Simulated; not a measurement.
# TiGe2: shifting one sublattice, part 2 of 3

Aim: for TiGe2, relax the cell and map the energy as every Ti atom is pushed off its site.

DFT PBEsol, scalar-relativistic, plane waves, PAW.

### 3 The relaxation

Contents of input.yaml:

```yaml
crystal:
  lattice:
    - [0.0, 4.297, 4.432]
    - [2.515, 0.0, 4.432]
    - [2.515, 4.297, 0.0]
  atoms:
    - { symbol: Ti, position: [0.0, 0.0, 0.0] }
    - { symbol: Ti, position: [0.25, 0.25, 0.25] }
    - { symbol: Ge, position: [0.667, 0.667, 0.333] }
    - { symbol: Ge, position: [0.333, 0.333, 0.667] }
    - { symbol: Ge, position: [0.583, 0.583, 0.917] }
    - { symbol: Ge, position: [0.917, 0.917, 0.583] }
basis:
  ecutwfc: 420
kpoints:
  mp_grid: { grid: [10, 10, 10] }
hamiltonian:
  xc: pbesol
scf:
  occupations: { method: gaussian, width: 0.1 }
output:
  forces: true
  stress: true
  eigenvalues: true
relax:
  adjacent_minimum: "off"
  f_tol: 0.005
  max_steps: 80
  cell: { stress_tol: 0.05 }
```

Launch:

```bash
$ dft run input.yaml --threads 1 --pin off --max-ram 2560MiB --backend cpu --events-out ev --progress --plain --runs-dir out
```

Output:

```text
Warning: RAYON_NUM_THREADS=1 ignored (pool sized by the plan → 1); use --threads N
Engine: dft, aarch64-unknown-linux-gnu
Pseudopotentials: kind: paw
Pseudopotential: Ti, paw, valence charge 12, recommended cutoff 420 eV (normal), Ti.paw
Pseudopotential: Ge, paw, valence charge 14, recommended cutoff 420 eV (normal), Ge.paw
Functional definition: PBEsol
  exchange = pbesol_x
  correlation = pbesol_c
Crystal: 6 atoms, lattice volume = 95.793 Å³
Basis set: ecut = 420 eV, 1905 PW (Γ), exchange–correlation on 90×72×72 points (8 copies of the dense FFT grid, shifted against one another)
Bands: 48, of which v1, the nominal top of the filled ones, is band 40 counted from 1 (39 counted from 0)
Symmetry: 8 space group operations
Space group: Fddd (ITA 70), of the structure as read, at distance tolerance 4.6e-5 Å
k-points: 171 of 1000
Non-local potential: Ti, projectors of the file, l = 0: 3, l = 1: 2, l = 2: 3, l = 3: 1
Non-local potential: Ge, projectors of the file, l = 0: 2, l = 1: 2, l = 2: 3, l = 3: 1
PAW form: soft (Blöchl's): semilocal exchange-correlation on the pseudo side does not see the compensation charge
PAW frozen core: Ti, regenerated for the run's functional, and the local potential with it (the file was generated under x = pbe(κ = 0.804, μ = 0.2195149727645171), c = pbe(β = 0.06672455060314922))
PAW frozen core: Ge, regenerated for the run's functional, and the local potential with it (the file was generated under x = pbe(κ = 0.804, μ = 0.2195149727645171), c = pbe(β = 0.06672455060314922))
PAW one-centre angular grid: Ti, 590 points (default); XC on 64 Gauss nodes
PAW one-centre angular grid: Ge, 590 points (default); XC on 64 Gauss nodes
Initial density: superposition of atomic densities (neutral atoms: chi_scale 0, normalization atom), corrected by the library's trained network
Initial wavefunctions: pseudopotential atomic-orbital guess
Functional: x = pbesol(κ = 0.804, μ = 0.12345679012345678), c = pbesol(β = 0.046)
SCF iter   1: F=—  HF=-21964.808493 eV  |F-HF|=—  |Δ(HF+E_count)|=         —  Δρ=3.90e-3  dr2=8.91e-3  ethr=1.77e-3  ⟨swp⟩=5.9  Hψ=32929  notcnv=0  defer=10
preconditioner: auto → Kerker (q_TF=auto, 2.648 Å⁻¹)  [metal: Δε(μ)=0.014 eV  Ē_g=21.399 eV  σ=0.100 eV  W_gap=0.08  n_scr=34 (ndim 8)  ℏωp=33.1 eV  f_vac=0.000  D(μ)=2.23/eV (n_scr^D=16)]
SCF iter   2: F=—  HF=-21964.805800 eV  |F-HF|=—  |Δ(HF+E_count)|=   2.69e-3  Δρ=1.91e-3  dr2=2.29e-3  ethr=1.11e-5  ⟨swp⟩=2.0  Hψ=15050  notcnv=0  defer=25
SCF iter   3: F=—  HF=-21964.805661 eV  |F-HF|=—  |Δ(HF+E_count)|=   1.38e-4  Δρ=7.65e-4  dr2=5.95e-4  ethr=2.86e-6  ⟨swp⟩=2.7  Hψ=13776  notcnv=0  defer=25
SCF iter   4: F=—  HF=-21964.805578 eV  |F-HF|=—  |Δ(HF+E_count)|=   8.33e-5  Δρ=2.22e-4  dr2=7.11e-5  ethr=7.43e-7  ⟨swp⟩=2.3  Hψ=11251  notcnv=0  defer=25
SCF iter   5: F=—  HF=-21964.805557 eV  |F-HF|=—  |Δ(HF+E_count)|=   2.06e-5  Δρ=4.23e-5  dr2=1.45e-6  ethr=8.89e-8  ⟨swp⟩=2.0  Hψ=9963  notcnv=0  defer=25
SCF iter   6: F=-21964.805557 eV  HF=-21964.805557 eV  |F-HF|=3.62e-8  |Δ(HF+E_count)|=   1.38e-7  Δρ=8.72e-6  dr2=7.70e-8  ethr=1.25e-10  ⟨swp⟩=6.3  Hψ=35015  notcnv=0
SCF 1 converged in 6 iterations: F = -21964.805557 eV  dr2 = 7.70e-8
relax step   1: F+E_penalty+E_count = -21964.80555745 eV  Δ(F+E_penalty+E_count) = +0.000e0 eV  max|allowed force component| = 1.236e-1 eV/Å  Δτ_max = 0.0000 Å  P = -2.124 GPa  Ω = 95.793 Å³  (6 SCF iters, dr2 threshold 1.00e-7 eV, accepted)
Crystal: 6 atoms, lattice volume = 91.863 Å³
Basis set: ecut = 420 eV, 1805 PW (Γ), exchange–correlation on 90×72×72 points (8 copies of the dense FFT grid, shifted against one another)
Initial density: handed on by an earlier stage of this run
Initial wavefunctions: those handed on with the density
iter 1 solved again at ethr=9.93e-5 eV; its pass at ethr=3.10e-3 eV (dr2=7.95e-2 eV) is discarded
SCF iter   1: F=—  HF=-21964.944197 eV  |F-HF|=—  |Δ(HF+E_count)|=         —  Δρ=8.09e-3  dr2=8.04e-2  ethr=9.93e-5  ⟨swp⟩=1.1  Hψ=36178  notcnv=0
preconditioner: auto → Kerker (q_TF=auto, 2.666 Å⁻¹)  [metal: Δε(μ)=0.018 eV  Ē_g=21.484 eV  σ=0.100 eV  W_gap=0.10  n_scr=34 (ndim 8)  ℏωp=33.8 eV  f_vac=0.000  D(μ)=2.01/eV (n_scr^D=12)]
SCF iter   2: F=—  HF=-21964.929265 eV  |F-HF|=—  |Δ(HF+E_count)|=   1.49e-2  Δρ=4.38e-3  dr2=2.56e-2  ethr=9.93e-5  ⟨swp⟩=1.4  Hψ=8306  notcnv=0
SCF iter   3: F=—  HF=-21964.922179 eV  |F-HF|=—  |Δ(HF+E_count)|=   7.09e-3  Δρ=9.24e-4  dr2=1.04e-3  ethr=3.20e-5  ⟨swp⟩=2.0  Hψ=9472  notcnv=0
SCF iter   4: F=—  HF=-21964.921877 eV  |F-HF|=—  |Δ(HF+E_count)|=   3.01e-4  Δρ=3.06e-4  dr2=6.27e-5  ethr=1.30e-6  ⟨swp⟩=2.0  Hψ=13692  notcnv=0
SCF iter   5: F=—  HF=-21964.921805 eV  |F-HF|=—  |Δ(HF+E_count)|=   7.24e-5  Δρ=9.82e-5  dr2=6.18e-6  ethr=7.83e-8  ⟨swp⟩=2.0  Hψ=13679  notcnv=0
SCF iter   6: F=-21964.921804 eV  HF=-21964.921804 eV  |F-HF|=2.26e-7  |Δ(HF+E_count)|=   5.08e-7  Δρ=1.93e-5  dr2=3.95e-7  ethr=7.50e-10  ⟨swp⟩=3.9  Hψ=34081  notcnv=0
SCF 2 converged in 6 iterations: F = -21964.921804 eV  dr2 = 3.95e-7
relax step   2: F+E_penalty+E_count = -21964.92180418 eV  Δ(F+E_penalty+E_count) = -1.162e-1 eV  max|allowed force component| = 8.835e-3 eV/Å  Δτ_max = 0.0135 Å  P = +1.363 GPa  Ω = 91.863 Å³  energy of the carried Pulay correction = +7.715e-4 eV  (6 SCF iters, dr2 threshold 6.00e-7 eV, accepted)
Crystal: 6 atoms, lattice volume = 93.014 Å³
Basis set: ecut = 420 eV, 1837 PW (Γ), exchange–correlation on 90×72×72 points (8 copies of the dense FFT grid, shifted against one another)
iter 1 solved again at ethr=7.95e-6 eV; its pass at ethr=3.10e-3 eV (dr2=6.36e-3 eV) is discarded
SCF iter   1: F=—  HF=-21964.932689 eV  |F-HF|=—  |Δ(HF+E_count)|=         —  Δρ=1.93e-3  dr2=5.72e-3  ethr=7.95e-6  ⟨swp⟩=2.0  Hψ=36216  notcnv=0
preconditioner: auto → Kerker (q_TF=auto, 2.661 Å⁻¹)  [metal: Δε(μ)=0.008 eV  Ē_g=21.548 eV  σ=0.100 eV  W_gap=0.04  n_scr=34 (ndim 8)  ℏωp=33.6 eV  f_vac=0.000  D(μ)=1.96/eV (n_scr^D=12)]
SCF iter   2: F=—  HF=-21964.931712 eV  |F-HF|=—  |Δ(HF+E_count)|=   9.77e-4  Δρ=1.06e-3  dr2=1.89e-3  ethr=7.14e-6  ⟨swp⟩=1.4  Hψ=8304  notcnv=0
SCF iter   3: F=—  HF=-21964.931202 eV  |F-HF|=—  |Δ(HF+E_count)|=   5.10e-4  Δρ=2.38e-4  dr2=8.07e-5  ethr=2.36e-6  ⟨swp⟩=2.0  Hψ=9584  notcnv=0
SCF iter   4: F=—  HF=-21964.931177 eV  |F-HF|=—  |Δ(HF+E_count)|=   2.44e-5  Δρ=8.61e-5  dr2=5.97e-6  ethr=1.01e-7  ⟨swp⟩=2.0  Hψ=13694  notcnv=0
SCF iter   5: F=—  HF=-21964.931172 eV  |F-HF|=—  |Δ(HF+E_count)|=   5.17e-6  Δρ=2.86e-5  dr2=6.21e-7  ethr=7.47e-9  ⟨swp⟩=2.0  Hψ=13686  notcnv=0
SCF iter   6: F=-21964.931172 eV  HF=-21964.931172 eV  |F-HF|=2.18e-8  |Δ(HF+E_count)|=   8.65e-8  Δρ=6.32e-6  dr2=4.06e-8  ethr=7.50e-10  ⟨swp⟩=5.0  Hψ=29200  notcnv=0
SCF 3 converged in 6 iterations: F = -21964.931172 eV  dr2 = 4.06e-8
relax step   3: F+E_penalty+E_count = -21964.93117196 eV  Δ(F+E_penalty+E_count) = -9.368e-3 eV  max|allowed force component| = 1.099e-2 eV/Å  Δτ_max = 0.0002 Å  P = -0.062 GPa  Ω = 93.014 Å³  energy of the carried Pulay correction = +5.421e-4 eV  (6 SCF iters, dr2 threshold 6.00e-7 eV, accepted)
Crystal: 6 atoms, lattice volume = 92.907 Å³
iter 1 solved again at ethr=1.20e-7 eV; its pass at ethr=3.10e-3 eV (dr2=9.60e-5 eV) is discarded
SCF iter   1: F=—  HF=-21964.931922 eV  |F-HF|=—  |Δ(HF+E_count)|=         —  Δρ=3.34e-4  dr2=1.18e-4  ethr=1.20e-7  ⟨swp⟩=2.0  Hψ=34470  notcnv=0
preconditioner: auto → Kerker (q_TF=auto, 2.661 Å⁻¹)  [metal: Δε(μ)=0.006 eV  Ē_g=21.528 eV  σ=0.100 eV  W_gap=0.03  n_scr=34 (ndim 8)  ℏωp=33.6 eV  f_vac=0.000  D(μ)=1.97/eV (n_scr^D=12)]
SCF iter   2: F=—  HF=-21964.931893 eV  |F-HF|=—  |Δ(HF+E_count)|=   2.89e-5  Δρ=1.86e-4  dr2=4.19e-5  ethr=1.20e-7  ⟨swp⟩=1.1  Hψ=8228  notcnv=0
SCF iter   3: F=—  HF=-21964.931879 eV  |F-HF|=—  |Δ(HF+E_count)|=   1.38e-5  Δρ=3.67e-5  dr2=1.68e-6  ethr=5.24e-8  ⟨swp⟩=2.0  Hψ=9679  notcnv=0
iter 4 did not close the SCF: its close was put off for the readings that it lacked (scf_convergence_deferred on its scf_iter line)
SCF iter   4: F=-21964.931878 eV  HF=-21964.931879 eV  |F-HF|=4.12e-7  |Δ(HF+E_count)|=   4.88e-7  Δρ=1.40e-5  dr2=1.29e-7  ethr=2.11e-9  ⟨swp⟩=2.0  Hψ=13687  notcnv=0
iter 5 did not close the SCF: its close was put off for the readings that it lacked (scf_convergence_deferred on its scf_iter line)
SCF iter   5: F=-21964.931879 eV  HF=-21964.931879 eV  |F-HF|=2.59e-9  |Δ(HF+E_count)|=   1.82e-7  Δρ=5.12e-6  dr2=1.45e-8  ethr=1.61e-10  ⟨swp⟩=2.0  Hψ=13689  notcnv=0
SCF iter   6: F=-21964.931879 eV  HF=-21964.931879 eV  |F-HF|=1.54e-9  |Δ(HF+E_count)|=  8.37e-11  Δρ=9.78e-7  dr2=1.15e-9  ethr=1.82e-11  ⟨swp⟩=1.1  Hψ=22640  notcnv=0
SCF 4 converged in 6 iterations: F = -21964.931879 eV  dr2 = 1.15e-9
relax step   4: F+E_penalty+E_count = -21964.93187858 eV  Δ(F+E_penalty+E_count) = -7.066e-4 eV  max|allowed force component| = 4.039e-3 eV/Å  Δτ_max = 0.0007 Å  P = +0.042 GPa  Ω = 92.907 Å³  energy of the carried Pulay correction = +5.633e-4 eV  (6 SCF iters, dr2 threshold 6.00e-7 eV, accepted)
Crystal: 6 atoms, lattice volume = 92.910 Å³
Basis set: ecut = 420 eV, 1841 PW (Γ), exchange–correlation on 90×72×72 points (8 copies of the dense FFT grid, shifted against one another)
iter 1 solved again at ethr=4.30e-9 eV; its pass at ethr=3.10e-3 eV (dr2=3.44e-6 eV) is discarded
SCF iter   1: F=—  HF=-21964.931903 eV  |F-HF|=—  |Δ(HF+E_count)|=         —  Δρ=6.41e-5  dr2=3.99e-6  ethr=4.30e-9  ⟨swp⟩=2.0  Hψ=33814  notcnv=0
preconditioner: auto → Kerker (q_TF=auto, 2.661 Å⁻¹)  [metal: Δε(μ)=0.003 eV  Ē_g=21.529 eV  σ=0.100 eV  W_gap=0.01  n_scr=34 (ndim 8)  ℏωp=33.6 eV  f_vac=0.000  D(μ)=1.96/eV (n_scr^D=12)]
SCF iter   2: F=—  HF=-21964.931900 eV  |F-HF|=—  |Δ(HF+E_count)|=   3.34e-6  Δρ=3.54e-5  dr2=1.36e-6  ethr=4.30e-9  ⟨swp⟩=1.1  Hψ=8228  notcnv=0
iter 3 did not close the SCF: its close was put off for the readings that it lacked (scf_convergence_deferred on its scf_iter line)
SCF iter   3: F=-21964.931899 eV  HF=-21964.931899 eV  |F-HF|=2.29e-8  |Δ(HF+E_count)|=   4.53e-7  Δρ=6.30e-6  dr2=4.54e-8  ethr=1.71e-9  ⟨swp⟩=2.0  Hψ=9650  notcnv=0
iter 4 did not close the SCF: its close was put off for the readings that it lacked (scf_convergence_deferred on its scf_iter line)
SCF iter   4: F=-21964.931899 eV  HF=-21964.931899 eV  |F-HF|=3.04e-9  |Δ(HF+E_count)|=   1.45e-8  Δρ=1.59e-6  dr2=2.15e-9  ethr=5.67e-11  ⟨swp⟩=3.0  Hψ=13939  notcnv=0
iter 5 did not close the SCF: its close was put off for the readings that it lacked (scf_convergence_deferred on its scf_iter line)
SCF iter   5: F=-21964.931899 eV  HF=-21964.931899 eV  |F-HF|=2.15e-10  |Δ(HF+E_count)|=  9.50e-10  Δρ=6.06e-7  dr2=2.44e-10  ethr=2.69e-12  ⟨swp⟩=2.0  Hψ=13697  notcnv=0
SCF iter   6: F=-21964.931899 eV  HF=-21964.931899 eV  |F-HF|=2.91e-11  |Δ(HF+E_count)|=  9.09e-11  Δρ=2.02e-7  dr2=4.23e-11  ethr=1.00e-12  ⟨swp⟩=1.0  Hψ=20520  notcnv=0
SCF 5 converged in 6 iterations: F = -21964.931899 eV  dr2 = 4.23e-11
relax step   5: F+E_penalty+E_count = -21964.93189922 eV  Δ(F+E_penalty+E_count) = -2.064e-5 eV  max|allowed force component| = 3.221e-3 eV/Å  Δτ_max = 0.0003 Å  P = +0.026 GPa  Ω = 92.910 Å³  energy of the carried Pulay correction = +5.628e-4 eV  (6 SCF iters, dr2 threshold 4.76e-8 eV, accepted)
Crystal: 6 atoms, lattice volume = 92.925 Å³
iter 1 solved again at ethr=7.00e-9 eV; its pass at ethr=3.10e-3 eV (dr2=5.60e-6 eV) is discarded
SCF iter   1: F=—  HF=-21964.931907 eV  |F-HF|=—  |Δ(HF+E_count)|=         —  Δρ=6.26e-5  dr2=5.59e-6  ethr=7.00e-9  ⟨swp⟩=2.1  Hψ=33447  notcnv=0
preconditioner: auto → Kerker (q_TF=auto, 2.661 Å⁻¹)  [metal: Δε(μ)=0.001 eV  Ē_g=21.529 eV  σ=0.100 eV  W_gap=0.01  n_scr=34 (ndim 8)  ℏωp=33.6 eV  f_vac=0.000  D(μ)=1.96/eV (n_scr^D=12)]
SCF iter   2: F=—  HF=-21964.931903 eV  |F-HF|=—  |Δ(HF+E_count)|=   3.21e-6  Δρ=3.36e-5  dr2=1.74e-6  ethr=6.98e-9  ⟨swp⟩=1.8  Hψ=8461  notcnv=0
SCF iter   3: F=—  HF=-21964.931903 eV  |F-HF|=—  |Δ(HF+E_count)|=   3.90e-7  Δρ=7.69e-6  dr2=9.53e-8  ethr=2.17e-9  ⟨swp⟩=2.0  Hψ=9405  notcnv=0
SCF iter   4: F=—  HF=-21964.931903 eV  |F-HF|=—  |Δ(HF+E_count)|=   2.81e-8  Δρ=2.99e-6  dr2=8.43e-9  ethr=1.19e-10  ⟨swp⟩=2.0  Hψ=13689  notcnv=0
iter 5 did not close the SCF: its close was put off for the readings that it lacked (scf_convergence_deferred on its scf_iter line)
SCF iter   5: F=-21964.931903 eV  HF=-21964.931903 eV  |F-HF|=5.93e-10  |Δ(HF+E_count)|=   6.71e-9  Δρ=1.16e-6  dr2=1.15e-9  ethr=1.05e-11  ⟨swp⟩=2.0  Hψ=13675  notcnv=0
SCF iter   6: F=-21964.931903 eV  HF=-21964.931903 eV  |F-HF|=3.64e-11  |Δ(HF+E_count)|=  2.26e-10  Δρ=2.62e-7  dr2=6.51e-11  ethr=1.44e-12  ⟨swp⟩=2.0  Hψ=23433  notcnv=0
SCF 6 converged in 6 iterations: F = -21964.931903 eV  dr2 = 6.51e-11
relax step   6: F+E_penalty+E_count = -21964.93190307 eV  Δ(F+E_penalty+E_count) = -3.847e-6 eV  max|allowed force component| = 3.019e-4 eV/Å  Δτ_max = 0.0006 Å  P = +0.000 GPa  Ω = 92.925 Å³  energy of the carried Pulay correction = +5.598e-4 eV  (6 SCF iters, dr2 threshold 6.86e-9 eV, accepted)
Initial wavefunctions: pseudopotential atomic-orbital guess (no wavefunctions were taken with the density)
iter 1 solved again at ethr=7.88e-9 eV; its pass at ethr=3.10e-3 eV (dr2=6.30e-6 eV) is discarded
SCF iter   1: F=—  HF=-21964.931310 eV  |F-HF|=—  |Δ(HF+E_count)|=         —  Δρ=5.07e-4  dr2=5.13e-6  ethr=7.88e-9  ⟨swp⟩=2.8  Hψ=49292  notcnv=0
preconditioner: auto → Kerker (q_TF=auto, 2.661 Å⁻¹)  [metal: Δε(μ)=0.002 eV  Ē_g=21.528 eV  σ=0.100 eV  W_gap=0.01  n_scr=34 (ndim 8)  ℏωp=33.6 eV  f_vac=0.000  D(μ)=1.96/eV (n_scr^D=12)]
SCF iter   2: F=—  HF=-21964.931304 eV  |F-HF|=—  |Δ(HF+E_count)|=   5.34e-6  Δρ=2.58e-4  dr2=1.46e-6  ethr=6.41e-9  ⟨swp⟩=2.0  Hψ=11628  notcnv=0
SCF iter   3: F=—  HF=-21964.931303 eV  |F-HF|=—  |Δ(HF+E_count)|=   1.21e-6  Δρ=2.70e-5  dr2=2.00e-8  ethr=1.82e-9  ⟨swp⟩=1.8  Hψ=11375  notcnv=0
SCF iter   4: F=—  HF=-21964.931303 eV  |F-HF|=—  |Δ(HF+E_count)|=   6.08e-8  Δρ=2.87e-6  dr2=2.97e-9  ethr=2.50e-11  ⟨swp⟩=2.0  Hψ=13695  notcnv=0
SCF iter   5: F=—  HF=-21964.931303 eV  |F-HF|=—  |Δ(HF+E_count)|=   1.18e-9  Δρ=3.68e-7  dr2=1.15e-10  ethr=3.71e-12  ⟨swp⟩=2.0  Hψ=13266  notcnv=0
SCF iter   6: F=-21964.931303 eV  HF=-21964.931303 eV  |F-HF|=7.28e-12  |Δ(HF+E_count)|=  2.18e-11  Δρ=1.06e-7  dr2=6.17e-12  ethr=1.00e-12  ⟨swp⟩=4.0  Hψ=24731  notcnv=0
SCF 7 converged in 6 iterations: F = -21964.931303 eV  dr2 = 6.17e-12
relax step   7: F+E_penalty+E_count = -21964.93130312 eV  Δ(F+E_penalty+E_count) = +5.999e-4 eV  max|allowed force component| = 2.721e-4 eV/Å  Δτ_max = 0.0000 Å  P = +0.003 GPa  Ω = 92.925 Å³  stress off target by 4.08e-3 GPa  SCF on the basis re-selected at this cell (its energy is not comparable with the rows above)  (6 SCF iters)
basis re-selected at this cell: Δ(F+E_penalty+E_count) = +5.999e-4 eV, ΔP = +0.002 GPa vs the last step (what re-selecting the basis moved, of the pressure what is left beyond the Pulay correction that the steps carried, after the strain that the cell walked since its last selection, with what the two solves' SCF thresholds leave and, on support functions, any second-order correction that the steps lacked; it is no measure of the basis error at this ecutwfc). This SCF's stress stands 4.08e-3 GPa from its target on what of the cell is left free (relax.cell.stress_tol is 5.00e-2 GPa) and its largest allowed force component is 2.72e-4 eV/Å (relax.f_tol is 5.00e-3 eV/Å): within both
SCF converged after 6 iterations
Free energy (F): -21964.931303 eV
Harris-Foulkes:  -21964.931303 eV  (|F-HF|=7.28e-12)
Internal energy: -21964.921497 eV  (E = F + TS)
E sigma→0 (E₀):  -21964.926400 eV
Entropy (-TS):   -0.009806 eV (-1.634 meV/atom)
Fermi energy:    14.182401 eV
--- Per-component energies (eV) ---
  E_band       = -565.613217
  E_kinetic    = 1000.016708
  E_local      = -9454.857702  (includes V_loc(G=0)·N_el)
  E_nonlocal   = 1698.388061
  E_hartree    = 4146.446469
  E_xc         = -500.131403
  E_vxc        = -510.965106  (∫ρ·V_xc dr)
  E_paw        = -9960.088522  (= ΣΔE_a)
  E_vpaw       = -1591.089449  (= ΣTr[D̂ρ^β])
  E_aug_tail   = 0.001252  (compensation charges beyond the density's cutoff)
  E_ewald      = -8898.646873
  E_core_change = 3.950514  (= ΣΔE_core)
  E_smearing   = -0.009806  (= −TS)
  E_closure    = -0.000000  (closes the sum)
  Σ components = -21964.931303   (vs F -21964.931303, Δ=0.00e0)
--- Forces (eV/Å), atoms counted from 1 ---
  atom   1  Ti    -0.00000000     0.00000000     0.00000000
  atom   2  Ti     0.00000000     0.00000000     0.00000000
  atom   3  Ge     0.00000000     0.00000000    -0.00027213
  atom   4  Ge     0.00000000     0.00000000     0.00027213
  atom   5  Ge     0.00000000     0.00000000     0.00027213
  atom   6  Ge     0.00000000     0.00000000    -0.00027213
  max |Σ_I F_I| component: 0.00e0 eV/Å
--- Stress (GPa, compression-positive) ---
        0.001465       0.000000       0.000000
        0.000000       0.004085       0.000000
        0.000000       0.000000       0.002328
  P = ⅓ Tr σ = 0.0026 GPa (0.026 kbar)
--- Band table (eV; the first three rows and the last of 171) ---
  k-point 0: bands = ["-42.2124", "-42.1932", "-18.6626", "-18.6619", "-18.6169", "-18.6038", "-18.5773", "-18.5717", "-10.2639", "-10.2374", "-10.2086", "-10.1891", "-10.1643", "-10.1554", "-10.1546", "-10.1418", "-10.1370", "-10.1358", "-10.1195", "-10.0988", "-10.0949", "-10.0928", "-10.0882", "-10.0867", "-10.0673", "-10.0672", "-10.0537", "-10.0105", "1.1758", "6.6508", "7.1732", "9.0432", "9.2068", "9.6657", "10.4743", "11.5658", "12.1953", "12.2256", "12.4595", "12.7003", "13.3006", "15.8899", "16.5647", "16.7171", "17.0961", "17.2800", "17.5558", "17.5588"]
  k-point 1: bands = ["-42.2120", "-42.1936", "-18.6633", "-18.6609", "-18.6181", "-18.6036", "-18.5773", "-18.5722", "-10.2641", "-10.2404", "-10.2074", "-10.1835", "-10.1739", "-10.1603", "-10.1487", "-10.1450", "-10.1386", "-10.1303", "-10.1204", "-10.0998", "-10.0935", "-10.0908", "-10.0887", "-10.0855", "-10.0668", "-10.0619", "-10.0549", "-10.0123", "1.2741", "6.5251", "6.9929", "8.3903", "9.6103", "9.9775", "10.5588", "11.6917", "11.7482", "12.2247", "12.7413", "12.9565", "13.2892", "15.8110", "16.5541", "16.7138", "16.9485", "16.9666", "17.2568", "17.6024"]
  k-point 2: bands = ["-42.2110", "-42.1945", "-18.6654", "-18.6578", "-18.6215", "-18.6028", "-18.5788", "-18.5721", "-10.2639", "-10.2449", "-10.2079", "-10.1864", "-10.1737", "-10.1699", "-10.1517", "-10.1429", "-10.1386", "-10.1263", "-10.1168", "-10.1003", "-10.0948", "-10.0898", "-10.0854", "-10.0796", "-10.0650", "-10.0590", "-10.0513", "-10.0173", "1.5641", "6.2370", "6.4290", "7.8892", "9.6330", "10.2481", "10.9162", "11.3744", "12.0677", "12.5331", "12.9266", "13.1375", "13.6043", "15.5611", "16.4030", "16.5214", "16.6866", "16.8463", "17.0779", "17.6624"]
  k-point 170: bands = ["-42.2028", "-42.2028", "-18.6468", "-18.6468", "-18.6219", "-18.6219", "-18.5807", "-18.5807", "-10.2537", "-10.2537", "-10.1924", "-10.1924", "-10.1907", "-10.1907", "-10.1543", "-10.1543", "-10.1415", "-10.1415", "-10.1003", "-10.1003", "-10.0879", "-10.0879", "-10.0702", "-10.0702", "-10.0648", "-10.0648", "-10.0308", "-10.0308", "3.0801", "3.0801", "7.8044", "7.8044", "9.5619", "9.5619", "11.8071", "11.8071", "11.8102", "11.8102", "13.3520", "13.3520", "15.3459", "15.3459", "16.6166", "16.6166", "17.0709", "17.0709", "17.1620", "17.1620"]
--- Relaxed structure (6 steps of the walk, 6 accepted, 1 SCFs on fresh bases) ---
  F+E_penalty+E_count = -21964.93130312 eV   max|allowed force component| = 2.721e-4 eV/Å   (the final SCF, on the basis selected at the relaxed cell)
  cell:  # Å, volume = 92.9246 Å³
    - [0.0, 4.36626498894367, 4.262963377726528]
    - [2.496197618957582, 0.0, 4.262963377726528]
    - [2.496197618957582, 4.36626498894367, 0.0]
  atoms:
    - { symbol: Ti, position: [6.625408131351325e-20, 6.625408131351325e-20, -6.625408131351325e-20] }
    - { symbol: Ti, position: [0.24999999999999997, 0.24999999999999997, 0.25] }
    - { symbol: Ge, position: [0.6683267701747659, 0.6683267701747659, 0.3316732298252343] }
    - { symbol: Ge, position: [0.33167322982523434, 0.33167322982523434, 0.6683267701747659] }
    - { symbol: Ge, position: [0.581673229825234, 0.5816732298252342, 0.9183267701747659] }
    - { symbol: Ge, position: [0.9183267701747657, 0.9183267701747659, 0.5816732298252342] }
```

Run time: 6.5 min. Hardware: 1 thread of Arm Neoverse V1, shared host; peak memory 0.8 GiB.

Relaxation path:

```
step  E - E(step 1) (eV/cell)  largest force component (eV/Å)  pressure (GPa)  volume (Å³)
   1                   0.0000                          0.1236           -2.12        95.79
   2                  -0.1162                          0.0088            1.36        91.86
   3                  -0.1256                          0.0110           -0.06        93.01
   4                  -0.1263                          0.0040            0.04        92.91
   5                  -0.1263                          0.0032            0.03        92.91
   6                  -0.1263                          0.0003            0.00        92.92
   7                  -0.1257                          0.0003            0.00        92.92
```

Step 1 is the start. Step 7 repeats the geometry before it on a plane-wave basis chosen anew for that cell, so its energy need not be comparable with the rows above.

Lengths and angles in the start's conventional setting:

|  | before | after | change |
| --- | --- | --- | --- |
| a (Å) | 5.030 | 4.992 | -0.7 % |
| b (Å) | 8.594 | 8.733 | +1.6 % |
| c (Å) | 8.864 | 8.526 | -3.8 % |
| volume (Å³/atom) | 15.97 | 15.49 | -3.0 % |
| shortest distance (Å) | 2.596 | 2.609 | +0.5 % |
| space group (0.01 Å) | Fddd | Fddd | same |

Forces and stress were held to the start's 8 operations: a distortion of lower symmetry was not tested.

(Part 2 of 3 ends here.)
